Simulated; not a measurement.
# TePt: pressure against volume, part 3 of 4

How stiff is TePt, and at what volume does the pressure vanish? The cell is scaled evenly, atoms carried along, and solved with LAPW, PAW and all-electron datasets made for the crystal.

DFT LDA; a database cell (COD). «Crystal datasets» are all-electron PAW datasets made for this crystal. The steps go on from the part before.

### Step 9. Volume × 1.01, PAW

input.yaml

```yaml
crystal:
  lattice:
    - [4.1246577187, 0.0, 0.0]
    - [-2.0623288593, 3.5720583662, 0.0]
    - [0.0, 0.0, 5.4640931562]
  atoms:
    - { symbol: Te, position: [0.3333333333, 0.6666666667, 0.25] }
    - { symbol: Te, position: [0.6666666667, 0.3333333333, 0.75] }
    - { symbol: Pt, position: [0.0, 0.0, 0.0] }
    - { symbol: Pt, position: [0.0, 0.0, 0.5] }
kpoints:
  mp_grid: { grid: [9, 9, 6] }
scf:
  occupations: { method: fermi_dirac, width: 0.05 }
hamiltonian:
  xc: lda
  pseudopotentials: { kind: paw }
output:
  forces: true
  stress: true
  eigenvalues: true
  efg: { contact_densities: true }
  write_density: true
  write_potential: true
  elf: true
  volumetric_format: npy
```

Launch:

```bash
$ dft run input.yaml --threads 1 --pin off --max-ram 4096MiB --backend cpu --events-out ev --progress --plain --runs-dir out
```

The log of the run:

```text
Te, Pt: output.efg is read without spin–orbit coupling, which moves field gradients at and beside such atoms by some per cent and up to a factor of two; PAW files take it under magnetization.noncollinear and magnetization.spin_orbit
Engine: dft
Pseudopotentials: kind: paw
Pseudopotential: Te, paw, valence charge 16, recommended cutoff 420 eV (normal)
Pseudopotential: Pt, paw, valence charge 18, recommended cutoff 420 eV (normal)
Functional definition: SPW92
  exchange = slater_x
  correlation = pw_c
Crystal: 4 atoms, lattice volume = 80.505 Å³
Basis set: ecut = 420 eV, 1567 PW (Γ)
Bands: 41, of which v1, the nominal top of the filled ones, is band 34 counted from 1 (33 counted from 0)
Symmetry: 24 space group operations
Space group: P63/mmc (ITA 194), of the structure as read, at distance tolerance 4.3e-5 Å
k-points: 48 of 486
Non-local potential: Te, projectors of the file, l = 0: 2, l = 1: 2, l = 2: 2, l = 3: 2
Non-local potential: Pt, projectors of the file, l = 0: 3, l = 1: 2, l = 2: 2, l = 3: 1
PAW form: soft (Blöchl's): semilocal exchange-correlation on the pseudo side does not see the compensation charge
PAW frozen core: Te, regenerated for the run's functional, and the local potential with it (the file was generated under x = pbe(κ = 0.804, μ = 0.2195149727645171), c = pbe(β = 0.06672455060314922))
PAW frozen core: Pt, regenerated for the run's functional, and the local potential with it (the file was generated under x = pbe(κ = 0.804, μ = 0.2195149727645171), c = pbe(β = 0.06672455060314922))
PAW one-centre angular grid: Te, 590 points (default); XC on 64 Gauss nodes
PAW one-centre angular grid: Pt, 590 points (default); XC on 64 Gauss nodes
Initial density: superposition of atomic densities (neutral atoms: chi_scale 0, normalization atom), corrected by the library's trained network
Initial wavefunctions: pseudopotential atomic-orbital guess
Functional: x = slater, c = lda
SCF iter   1: F=—  HF=-38145.137036 eV  |F-HF|=—  |Δ(HF+E_count)|=         —  Δρ=7.38e-3  dr2=2.03e-2  ethr=1.77e-3  ⟨swp⟩=6.6  Hψ=7803  notcnv=0  defer=1
preconditioner: auto → LDOS  [metal: Δε(μ)=0.024 eV  Ē_g=9.148 eV  σ=0.050 eV  W_gap=0.12  n_scr=22 (ndim 8)  ℏωp=23.4 eV  f_vac=0.016  D(μ)=2.36/eV (n_scr^D=22)  β→1.0]
SCF iter   2: F=—  HF=-38145.132342 eV  |F-HF|=—  |Δ(HF+E_count)|=   4.69e-3  Δρ=2.16e-3  dr2=3.27e-3  ethr=2.98e-5  ⟨swp⟩=2.0  Hψ=3866  notcnv=0  defer=65
SCF iter   3: F=—  HF=-38145.130365 eV  |F-HF|=—  |Δ(HF+E_count)|=   1.98e-3  Δρ=6.17e-4  dr2=2.37e-4  ethr=4.81e-6  ⟨swp⟩=2.0  Hψ=3434  notcnv=0  defer=65
SCF iter   4: F=—  HF=-38145.130275 eV  |F-HF|=—  |Δ(HF+E_count)|=   9.02e-5  Δρ=8.77e-5  dr2=3.78e-6  ethr=3.48e-7  ⟨swp⟩=2.0  Hψ=3155  notcnv=0  defer=65
SCF iter   5: F=—  HF=-38145.130276 eV  |F-HF|=—  |Δ(HF+E_count)|=   1.52e-6  Δρ=2.31e-5  dr2=5.22e-7  ethr=5.55e-9  ⟨swp⟩=2.4  Hψ=3549  notcnv=0  defer=65
SCF iter   6: F=-38145.130276 eV  HF=-38145.130276 eV  |F-HF|=2.50e-9  |Δ(HF+E_count)|=   1.14e-7  Δρ=2.21e-6  dr2=3.74e-9  ethr=1.47e-10  ⟨swp⟩=12.8  Hψ=13655  notcnv=0
SCF 1 converged in 6 iterations: F = -38145.130276 eV  dr2 = 3.74e-9
SCF converged after 6 iterations
Free energy (F): -38145.130276 eV
Harris-Foulkes:  -38145.130276 eV  (|F-HF|=2.50e-9)
Internal energy: -38145.111803 eV  (E = F + TS)
E sigma→0 (E₀):  -38145.121040 eV
Entropy (-TS):   -0.018473 eV (-4.618 meV/atom)
Fermi energy:    17.231681 eV
--- Per-component energies (eV) ---
  E_band       = -778.122050
  E_kinetic    = 1653.835985
  E_local      = -5684.650931  (includes V_loc(G=0)·N_el)
  E_nonlocal   = -193.583094
  E_hartree    = 2813.278562
  E_xc         = -773.725159
  E_vxc        = -822.064041  (∫ρ·V_xc dr)
  E_paw        = -27377.767838  (= ΣΔE_a)
  E_vpaw       = -1358.219809  (= ΣTr[D̂ρ^β])
  E_aug_tail   = -0.000055  (compensation charges beyond the density's cutoff)
  E_ewald      = -8584.784335
  E_core_change = 2.285061  (= ΣΔE_core)
  E_smearing   = -0.018473  (= −TS)
  E_closure    = -0.000000  (closes the sum)
  Σ components = -38145.130276   (vs F -38145.130276, Δ=0.00e0)
--- Forces (eV/Å), atoms counted from 1 ---
  atom   1  Te     0.00000000     0.00000000     0.00000000
  atom   2  Te     0.00000000    -0.00000000     0.00000000
  atom   3  Pt     0.00000000     0.00000000     0.00000000
  atom   4  Pt     0.00000000     0.00000000    -0.00000000
  max |Σ_I F_I| component: 1.16e-18 eV/Å
--- Stress (GPa, compression-positive) ---
        7.057922      -0.000000       0.000000
       -0.000000       7.057922       0.000000
        0.000000       0.000000       6.236452
  P = ⅓ Tr σ = 6.7841 GPa (67.841 kbar)
--- PAW observables at the nuclei: V_zz in 10²¹ V/m², potentials from the cell's mean, atoms counted from 1 ---
  atom   1  Te V_zz =    -7.824630   η = 0.0000   by run symmetry: allowed
            electrostatic potential = -8656.801167 V   contact ρ = 1462995.114089 e/Å³
  atom   2  Te V_zz =    -7.824630   η = 0.0000   by run symmetry: allowed
            electrostatic potential = -8656.801167 V   contact ρ = 1462995.114089 e/Å³
  atom   3  Pt V_zz =    -6.309177   η = 0.0000   by run symmetry: allowed
            electrostatic potential = -16121.693322 V   contact ρ = 12038550.088715 e/Å³
  atom   4  Pt V_zz =    -6.309177   η = 0.0000   by run symmetry: allowed
            electrostatic potential = -16121.693322 V   contact ρ = 12038550.088715 e/Å³
--- Band table (eV; the first three rows and the last of 48) ---
  k-point 0: bands = ["-81.5465", "-81.5324", "-35.9049", "-35.7156", "-35.7156", "-35.6859", "-35.6859", "-35.6021", "-20.5863", "-20.5863", "-20.5829", "-20.5829", "-20.5600", "-20.5600", "-20.5431", "-20.5431", "-20.5398", "-20.5384", "2.5732", "5.6195", "9.4568", "10.6168", "10.6168", "11.2292", "12.6706", "12.6706", "13.5248", "13.5248", "15.1286", "15.1286", "15.5099", "15.5099", "17.4715", "17.8963", "18.8188", "19.2528", "19.6859", "19.6859", "21.8131", "21.8131", "24.8935"]
  k-point 1: bands = ["-81.5456", "-81.5334", "-35.8850", "-35.7136", "-35.7136", "-35.6879", "-35.6879", "-35.6228", "-20.5862", "-20.5862", "-20.5832", "-20.5832", "-20.5588", "-20.5588", "-20.5442", "-20.5442", "-20.5397", "-20.5385", "2.7034", "5.2311", "9.9829", "10.7379", "10.7379", "11.4452", "12.7757", "12.7757", "13.1406", "13.1406", "14.6365", "14.6365", "16.2811", "16.2811", "16.5422", "16.9197", "19.5406", "19.5406", "19.5851", "20.0515", "21.9774", "21.9774", "24.1018"]
  k-point 2: bands = ["-81.5430", "-81.5359", "-35.8302", "-35.7082", "-35.7082", "-35.6933", "-35.6933", "-35.6788", "-20.5856", "-20.5856", "-20.5840", "-20.5840", "-20.5555", "-20.5555", "-20.5471", "-20.5471", "-20.5394", "-20.5387", "3.0850", "4.4543", "11.0942", "11.0942", "11.1231", "11.9888", "12.3880", "12.3880", "13.0787", "13.0787", "14.0856", "14.0856", "15.1688", "15.5143", "17.3358", "17.3358", "19.0875", "19.0875", "20.6385", "21.0898", "22.3984", "22.3984", "23.1189"]
  k-point 47: bands = ["-81.5394", "-81.5394", "-35.7547", "-35.7547", "-35.7027", "-35.7027", "-35.7022", "-35.7022", "-20.5836", "-20.5836", "-20.5830", "-20.5830", "-20.5532", "-20.5532", "-20.5524", "-20.5524", "-20.5358", "-20.5358", "4.7273", "4.7273", "10.5063", "10.5063", "10.6002", "10.6002", "12.0976", "12.0976", "13.5117", "13.5117", "13.7488", "13.7488", "14.7775", "14.7775", "15.1337", "15.1337", "19.9123", "19.9123", "21.5360", "21.5360", "22.4288", "22.4288", "25.3499"]
```

Run time: 5.9 s. Hardware: 1 thread of Intel Xeon 6975P-C (Granite Rapids), shared host; peak memory 0.52 GiB.

In short: pressure 6.78 GPa; no gap; Vzz Te1 -7.82 (η = 0.00), Pt3 -6.31 (η = 0.00) (10²¹ V/m²).

### Step 10. Volume × 1.01, crystal datasets

Changes to input.yaml since step 9:

```diff
@@ -16,3 +16,3 @@
   xc: lda
-  pseudopotentials: { kind: paw }
+  pseudopotentials: { kind: all_electron, datasets: crystal }
 output:
@@ -22,5 +22 @@
   efg: { contact_densities: true }
-  write_density: true
-  write_potential: true
-  elf: true
-  volumetric_format: npy
```

Launch:

```bash
$ dft run input.yaml --threads 1 --pin off --max-ram 4096MiB --backend cpu --events-out ev --progress --plain --runs-dir out
```

The log of the run:

```text
hamiltonian.pseudopotentials.datasets: crystal makes datasets for this crystal and solves the spheres of its atoms anew in each pass: cutoff 260.0 eV, the density's 1040.0 eV; for an error of 0.50 meV an atom under PBE, 2.0 meV for the cell; an energy difference from a run of another recipe may be off by several times the error for the cell, under r2SCAN by more, where some 0.1 meV an atom stays at smaller errors; Te in spheres of 1.376 Å, 6 of its electrons in bands, 10 on its site; Pt in spheres of 1.365 Å, 10 of its electrons in bands, 8 on its site; only band paths and densities of states list, in semicore columns, the levels of the semicore shells that are solved separately: 4d of Te, 5s of Pt, 5p of Pt
band count auto-derived: 21 (N_el = 32.0; filled up to band 16; 20 by the electrons, moments and atoms)
Te, Pt: output.efg is read without spin–orbit coupling, which moves field gradients at and beside such atoms by some per cent and up to a factor of two; PAW files take it under magnetization.noncollinear and magnetization.spin_orbit
[... 2 set-up lines as earlier in the session ...]
Pseudopotential: Te, paw, valence charge 16, recommended cutoff 260 eV (normal), Koelling and Harmon's equation, gaussian nucleus
Pseudopotential: Pt, paw, valence charge 18, recommended cutoff 260 eV (normal), Koelling and Harmon's equation, gaussian nucleus
[... 3 set-up lines as earlier in the session ...]
Crystal: 4 atoms, lattice volume = 80.505 Å³
Basis set: ecut = 260 eV, 759 PW (Γ)
Bands: 21, of which v1, the nominal top of the filled ones, is band 16 counted from 1 (15 counted from 0)
[... 2 set-up lines as earlier in the session ...]
k-points: 48 of 486
[... 3 set-up lines as earlier in the session ...]
PAW one-centre angular grid: Te, 110 points (default); XC on its mesh's 1857 points in the sphere
PAW one-centre angular grid: Pt, 590 points (default); XC on its mesh's 1813 points in the sphere
[... 3 set-up lines as earlier in the session ...]
iter 1 solved again at ethr=1.12e-2 eV; its pass at ethr=1.00e-1 eV (dr2=3.59e0 eV) is discarded
SCF iter   1: F=—  HF=-1370823.948486 eV  |F-HF|=—  |Δ(HF+E_count)|=         —  Δρ=5.92e-2  dr2=2.55e0  ethr=1.12e-2  ⟨swp⟩=3.4  Hψ=6223  notcnv=0
preconditioner: auto → Kerker (q_TF=auto, 2.339 Å⁻¹)  [metal: Δε(μ)=0.012 eV  Ē_g=7.972 eV  σ=0.050 eV  W_gap=0.06  n_scr=22 (ndim 8)  ℏωp=23.4 eV  f_vac=0.000  D(μ)=2.54/eV (n_scr^D=22)]
SCF iter   2: F=—  HF=-1370823.500093 eV  |F-HF|=—  |Δ(HF+E_count)|=   4.48e-1  Δρ=2.90e-2  dr2=5.80e-1  ethr=7.96e-3  ⟨swp⟩=2.0  Hψ=2016  notcnv=0
SCF iter   3: F=—  HF=-1370823.260574 eV  |F-HF|=—  |Δ(HF+E_count)|=   2.40e-1  Δρ=7.60e-3  dr2=7.70e-2  ethr=1.81e-3  ⟨swp⟩=3.1  Hψ=2443  notcnv=0  defer=1
iter 4 solved again at ethr=8.95e-6 eV; its pass at ethr=2.40e-4 eV (dr2=2.87e-3 eV) is discarded
SCF iter   4: F=—  HF=-1370823.273793 eV  |F-HF|=—  |Δ(HF+E_count)|=   1.32e-2  Δρ=1.71e-3  dr2=2.70e-3  ethr=8.95e-6  ⟨swp⟩=2.2  Hψ=5176  notcnv=0  defer=3
SCF iter   5: F=—  HF=-1370823.273085 eV  |F-HF|=—  |Δ(HF+E_count)|=   7.09e-4  Δρ=7.52e-4  dr2=8.20e-4  ethr=8.45e-6  ⟨swp⟩=2.1  Hψ=1799  notcnv=0  defer=3
SCF iter   6: F=—  HF=-1370823.272943 eV  |F-HF|=—  |Δ(HF+E_count)|=   1.41e-4  Δρ=6.36e-4  dr2=3.49e-4  ethr=2.56e-6  ⟨swp⟩=3.0  Hψ=2021  notcnv=0  defer=1
SCF iter   7: F=—  HF=-1370823.272892 eV  |F-HF|=—  |Δ(HF+E_count)|=   5.15e-5  Δρ=1.66e-4  dr2=2.69e-5  ethr=1.09e-6  ⟨swp⟩=2.0  Hψ=1795  notcnv=0
SCF iter   8: F=—  HF=-1370823.272888 eV  |F-HF|=—  |Δ(HF+E_count)|=   3.42e-6  Δρ=2.81e-5  dr2=9.50e-7  ethr=8.42e-8  ⟨swp⟩=2.7  Hψ=1856  notcnv=0
SCF iter   9: F=—  HF=-1370823.272889 eV  |F-HF|=—  |Δ(HF+E_count)|=   1.28e-7  Δρ=1.11e-5  dr2=1.12e-7  ethr=2.97e-9  ⟨swp⟩=3.1  Hψ=2136  notcnv=0  defer=1
SCF iter  10: F=-1370823.272889 eV  HF=-1370823.272889 eV  |F-HF|=1.63e-9  |Δ(HF+E_count)|=   1.12e-8  Δρ=1.36e-6  dr2=2.59e-9  ethr=3.51e-10  ⟨swp⟩=3.0  Hψ=1982  notcnv=0
SCF 1 converged in 10 iterations: F = -1370823.272884 eV  dr2 = 2.59e-9
  Residual-converged pass: ⟨swp⟩=3.2  Hψ=2397  notcnv=0  max |occ|·‖R‖ = 6.5e-6 eV (tolerance 6.7e-6 eV)  dr2=2.30e-9  dr2_onsite=1.90e-9  max |Δocc| = 6.1e-10
SCF converged after 10 iterations
Free energy (F): -1370823.272884 eV
Harris-Foulkes:  -1370823.272884 eV  (|F-HF|=1.63e-9)
Internal energy: -1370823.254416 eV  (E = F + TS)
E sigma→0 (E₀):  -1370823.263650 eV
Entropy (-TS):   -0.018469 eV (-4.617 meV/atom)
Past the cutoff: the bands carry plane waves up to 1.75 times it, of which those up to 1.5 times it add -0.000341 eV an atom, each by itself; the spheres take 0.000363 eV an atom off the energy for waves past 1.75 times it
By the cutoff:   a pressure is off by up to 0.008 GPa (1.2 times the spheres' own share and the shells' term, over an atom's volume, and 0.004 GPa: a bound that held against runs at twice the plane waves)
Past the cutoffs: a stress includes 0.0015 GPa for waves and charges beyond them, in addition to the slope of what the spheres take
In the spheres:  the bands' charges fall short by 1.0e-6 e at most (sound up to 1e-3), those of shells solved beside the bands by 3.5e-7 e (sound up to 5e-4)
Fermi energy:    20.985651 eV
--- Per-component energies (eV) ---
  The terms above E_closure are by the made datasets' own strengths, without shells solved beside the bands.
--- Forces (eV/Å), atoms counted from 1 ---
  atom   1  Te     0.00000000     0.00000000     0.00000000
  atom   2  Te     0.00000000    -0.00000000     0.00000000
  atom   3  Pt     0.00000000     0.00000000    -0.00000000
  atom   4  Pt     0.00000000     0.00000000     0.00000000
  max |Σ_I F_I| component: 1.85e-17 eV/Å
--- Stress (GPa, compression-positive) ---
        7.088482      -0.000000       0.000000
       -0.000000       7.088482       0.000000
        0.000000       0.000000       6.254963
  P = ⅓ Tr σ = 6.8106 GPa (68.106 kbar)
  It holds what live shells' own plane waves past their cutoff add
--- PAW observables at the nuclei: V_zz in 10²¹ V/m², potentials from the cell's mean, atoms counted from 1 ---
  atom   1  Te V_zz =    -7.630704   η = 0.0000   by run symmetry: allowed
            electrostatic potential = -8652.598261 V   contact ρ = 1462799.906871 e/Å³
  atom   2  Te V_zz =    -7.630704   η = 0.0000   by run symmetry: allowed
            electrostatic potential = -8652.598261 V   contact ρ = 1462799.906871 e/Å³
  atom   3  Pt V_zz =    -6.315442   η = -0.0000   by run symmetry: allowed
            electrostatic potential = -16115.160324 V   contact ρ = 12031189.393108 e/Å³
  atom   4  Pt V_zz =    -6.315442   η = 0.0000   by run symmetry: allowed
            electrostatic potential = -16115.160324 V   contact ρ = 12031189.393108 e/Å³
--- Band table (eV; the first three rows and the last of 48) ---
  k-point 0: bands = ["6.3269", "9.3740", "13.2089", "14.3699", "14.3699", "14.9817", "16.4226", "16.4226", "17.2778", "17.2778", "18.8819", "18.8819", "19.2625", "19.2625", "21.2237", "21.6511", "22.5698", "23.0064", "23.4423"]
  k-point 1: bands = ["6.4571", "8.9855", "13.7352", "14.4911", "14.4911", "15.1977", "16.5277", "16.5277", "16.8935", "16.8935", "18.3891", "18.3891", "20.0345", "20.0345", "20.2945", "20.6729", "23.2968", "23.2968", "23.3372"]
  k-point 2: bands = ["6.8388", "8.2084", "14.8472", "14.8472", "14.8755", "15.7413", "16.1409", "16.1409", "16.8307", "16.8307", "17.8378", "17.8378", "18.9209", "19.2666", "21.0898", "21.0898", "22.8431", "22.8431", "24.3908"]
  k-point 47: bands = ["8.4814", "8.4814", "14.2589", "14.2589", "14.3525", "14.3525", "15.8504", "15.8504", "17.2646", "17.2646", "17.5008", "17.5008", "18.5315", "18.5315", "18.8862", "18.8862", "23.6686", "23.6686", "25.2898"]
```

Wall time 13 s (1 thread of Intel Xeon 6975P-C (Granite Rapids), shared host); peak memory 0.79 GiB.

Read from it: pressure 6.81 GPa; no gap; Vzz Te1 -7.63 (η = 0.00), Pt3 -6.32 (η = 0.00) (10²¹ V/m²).

### Step 11. Volume × 1.04, LAPW

input.yaml

```yaml
crystal:
  lattice:
    - [4.1650981183, 0.0, 0.0]
    - [-2.0825490591, 3.6070807796, 0.0]
    - [0.0, 0.0, 5.5176661132]
  atoms:
    - { symbol: Te, position: [0.3333333333, 0.6666666667, 0.25] }
    - { symbol: Te, position: [0.6666666667, 0.3333333333, 0.75] }
    - { symbol: Pt, position: [0.0, 0.0, 0.0] }
    - { symbol: Pt, position: [0.0, 0.0, 0.5] }
kpoints:
  mp_grid: { grid: [9, 9, 6] }
  band_path:
    path:
      - [0.0, 0.0, 0.0]
      - [0.5, 0.0, 0.0]
      - [0.3333333333, 0.3333333333, 0.0]
      - [0.0, 0.0, 0.0]
      - [0.0, 0.0, 0.5]
      - [0.5, 0.0, 0.5]
      - [0.3333333333, 0.3333333333, 0.5]
      - [0.0, 0.0, 0.5]
      - [0.5, 0.0, 0.5]
    npoints: 5
scf:
  occupations: { method: fermi_dirac, width: 0.05 }
hamiltonian:
  xc: lda
  pseudopotentials: { kind: all_electron, lapw: { basis_error: 0.001 } }
output:
  forces: true
  stress: true
  eigenvalues: true
```

Launch:

```bash
$ dft run input.yaml --threads 1 --pin off --max-ram 4096MiB --backend cpu --events-out ev --progress --plain --runs-dir out
```

The log of the run, shortened:

```text
LAPW: plane waves up to 8.471 Å⁻¹, error target 1.0e-3 eV per atom; small_component_spin mean_spin; Te in spheres of 1.379 Å, 24 of its electrons in bands, Dirac shells []; Pt in spheres of 1.379 Å, 42 of its electrons in bands, Dirac shells []
[...]
[... 2 set-up lines as earlier in the session ...]
[...]
  atom   1  Te    -0.00000000     0.00000000     0.00000000
  atom   2  Te    -0.00000000    -0.00000000     0.00000000
  atom   3  Pt     0.00000000    -0.00000000     0.00000000
  atom   4  Pt    -0.00000000    -0.00000000     0.00000000
[...]
--- Stress (GPa, compression-positive) ---
        2.302785       0.000000      -0.000000
        0.000000       2.302785      -0.000000
       -0.000000      -0.000000       1.215715
  P = ⅓ Tr σ = 1.9404 GPa (19.404 kbar)
--- Band table (eV; the first three rows and the last of 48) ---
[...]
```

Wall time 47 s (1 thread of Intel Xeon 6975P-C (Granite Rapids), shared host); peak memory 0.8 GiB.

In short: pressure 1.94 GPa; no gap.

(Part 3 of 4 ends here.)
